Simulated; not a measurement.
**GaGeHF (quartet): from a generated start to a stationary point**

Where does this start of GaGeHF (quartet) end when it is relaxed?

The runs use an electronic-structure code, Gaussian basis; UKS PBE0/def2-TZVP.

## 1. Starting geometry

4 atoms, charge 0, spin multiplicity 4.

Atoms are counted from 1 here; the program's logs count them from 0.

Bond lengths: F1–Ga2 1.838 Å, Ga2–Ge3 2.456 Å, Ge3–H4 1.638 Å. Angles: F1–Ga2–Ge3 141.2°, Ga2–Ge3–H4 171.7°.

Coordinates:

```
F    -2.35823   -1.08441   -0.00920
Ga   -0.96019    0.10883    0.00518
Ge    1.49509    0.17930   -0.00241
H     3.12209   -0.00953   -0.01127
```

The start was built by rule and, where that kept it together, relaxed with GFN2-xTB. Sticks and bond lists go by distance. No spin-orbit coupling is included. 

## 2. Relaxation

File in.yaml:

```yaml
crystal:
  periodic: [false, false, false]
  atoms:
    - {symbol: F, position_ang: [-2.358229, -1.084413, -0.009203]}
    - {symbol: Ga, position_ang: [-0.960193, 0.108825, 0.005183]}
    - {symbol: Ge, position_ang: [1.495089, 0.179297, -0.002412]}
    - {symbol: H, position_ang: [3.122085, -0.009531, -0.011267]}
basis:
  gaussian: {orbitals: def2-TZVP}
magnetization: {spin_polarized: true, initial_magnetization: 3}
hamiltonian: {xc: pbe0}
relax: {f_tol: 0.004, max_steps: 80}
```

Run with:

```sh
$ dft run in.yaml --threads 1 --pin off --events-out ev --progress --plain --max-ram 2176MiB
```

What it wrote (excerpt; [...] marks lines left out):

```text
Functional definition: PBE0
  name "PBE0"
  cite "Adamo & Barone, J. Chem. Phys. 110, 6158 (1999) doi:10.1063/1.478522"
  cite "Perdew, Burke & Ernzerhof, Phys. Rev. Lett. 77, 3865 (1996) doi:10.1103/PhysRevLett.77.3865"
  parent pbe
[...]
944 factors; integrals over basis functions are off by at most 2.6e-4 eV
[...]
mean field -111612.60635333 eV, -4101.6876297430 hartree, gradient 2.6e-5 eV, S^2 3.759156; 0 other end points of the search recorded, 0 dependent functions left out
[...]
reference -111612.60638236 eV, -4101.6876308099 hartree; 38, 35 occupied and 95, 98 virtual orbitals, 944 factors
relax step   1: F+E_penalty+E_count = -111612.60635333 eV  Δ(F+E_penalty+E_count) = +0.000e0 eV  max|allowed force component| = 1.049e0 eV/Å  Δτ_max = 0.0000 Å  (34 SCF iters, accepted)
[...]
relax step   6: F+E_penalty+E_count = -111612.86239598 eV  Δ(F+E_penalty+E_count) = -6.573e-4 eV  max|allowed force component| = 6.308e-3 eV/Å  Δτ_max = 0.0147 Å  (31 SCF iters, accepted)
[...]
relax step   7: F+E_penalty+E_count = -111612.86240831 eV  Δ(F+E_penalty+E_count) = -1.233e-5 eV  max|allowed force component| = 2.295e-3 eV/Å  Δτ_max = 0.0031 Å  (30 SCF iters, accepted)
944 factors; integrals over basis functions are off by at most 2.7e-4 eV
mean field -111612.86240831 eV, -4101.6970395901 hartree, gradient 1.3e-5 eV, S^2 3.756718; 1 other end points of the search recorded, 0 dependent functions left out
[...]
reference -111612.86243634 eV, -4101.6970406200 hartree; 38, 35 occupied and 95, 98 virtual orbitals, 944 factors
Total energy: -111612.86243634 eV, -4101.6970406200 hartree
Atom 0 at    -1.885558    -1.220231    -0.013089 Å, force    -0.001053    -0.002295    -0.000033 eV/Å
Atom 1 at    -0.972334     0.290239     0.008170 Å, force    -0.000229     0.001971     0.000033 eV/Å
Atom 2 at     1.429607     0.489854     0.002860 Å, force     0.001207     0.001165     0.000015 eV/Å
Atom 3 at     2.727037    -0.365684    -0.015640 Å, force     0.000074    -0.000841    -0.000014 eV/Å
Dipole moment:     0.246486     0.337893     0.004606 e Å
```

It took 92 s on 1 thread of Arm Neoverse V1, shared host; peak memory 0.39 GiB.

The steps of the relaxation:

```csv
step,energy from step 1 (eV),largest force component (eV/Å)
1,0.0000,1.0485
2,-0.1512,0.7137
3,-0.2257,0.3912
4,-0.2496,0.3459
5,-0.2554,0.1247
6,-0.2560,0.0063
7,-0.2561,0.0023
```

Distances of close pairs at the start and the end, largest changes first:

```csv
bond,before (Å),after (Å),change (Å)
Ge3–H4,1.638,1.554,-0.084
F1–Ga2,1.838,1.765,-0.073
Ga2–Ge3,2.456,2.410,-0.046
```

Mulliken charges at the end point, from the report:

```csv
atom,value (e)
F1,-0.37
Ga2,0.49
Ge3,-0.20
H4,0.07
```

At the end: Bond lengths: F1–Ga2 1.765 Å, Ga2–Ge3 2.410 Å, Ge3–H4 1.554 Å. Angles: F1–Ga2–Ge3 125.9°, Ga2–Ge3–H4 141.8°.

## 3. What came out

```
                  quantity            value
                     steps                7
             energy gained         0.256 eV
shift from the start (rms)          0.406 Å
              total energy  -111612.8624 eV
             dipole moment           2.01 D
                      ⟨S²⟩            3.757
```

What this shows: The bonds of the start are those of the end. Ge3–H4 went from 1.638 to 1.554 Å. No vibrations were run, so this is a stationary point, not a proven minimum, and this spin need not be the ground state's.
